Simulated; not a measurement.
# O⁺ in [He] 2s2 2p3: an all-electron calculation

Wanted: eigenvalues, radial structure and energy terms of the oxygen ion O+.

The numbers are computed with a radial shooting solver on a logarithmic mesh, Libxc functionals (non-relativistic Kohn-Sham, exchange-only r2SCAN, spin-polarised, spherical densities, point nucleus; open shells are filled with parallel spins first), except any that are marked as measured or tabulated.

### 1 The atom as given

| Property | Result |
| --- | --- |
| element | oxygen (Z = 8) |
| charge | +1 |
| electrons | 7 |
| configuration | [He] 2s2 2p3 |

The outer shells:

O⁺
```
[He] core
2s [↑↓]
2p [↑ ][↑ ][↑ ]
```

### 2 The run

Input:

```text
Z 8
configuration [He] 2s2 2p3 3s0 3p0
relativity non-relativistic
functional r2scan,
spin polarised
nucleus point
```

On the command line:

```console
> python run_ks.py task.json out
```

This one command runs every case of the session in turn.

What does the calculation give?

As calculated:

| quantity | value |
| --- | --- |
| total energy | -74.36939 hartree |
| exchange-correlation share of it | 10.61 % |
| −T/E | 1.0000 |
| highest occupied level | 2p up, -26.752 eV |
| most extended occupied level | 2s down, <r> = 1.13 bohr |
| radius at density 0.001 e/bohr³ | 2.83 bohr |
| maxima of the radial density | 2 |
| ionisation energy, NIST | 35.121 (exp.) eV |

2 principal shells are occupied and 2 maxima appear in the radial density. −T/E = 1.0000, near the virial value of 1. Minus the highest eigenvalue, 26.752 eV, is 76 % of the tabulated ionisation energy (35.121 eV); the potential of a semilocal functional falls off too fast, so its top eigenvalue is too shallow. Open shells are spherical and high-spin; term and fine-structure splittings are not resolved.

**Sources of the measured values.**

NIST reports: ionisation energy of O⁺ 35.1211 eV.

The run behind this took 0.09 s of wall time on one thread of Arm Neoverse N1. The host was shared with other jobs, which can slow a run.
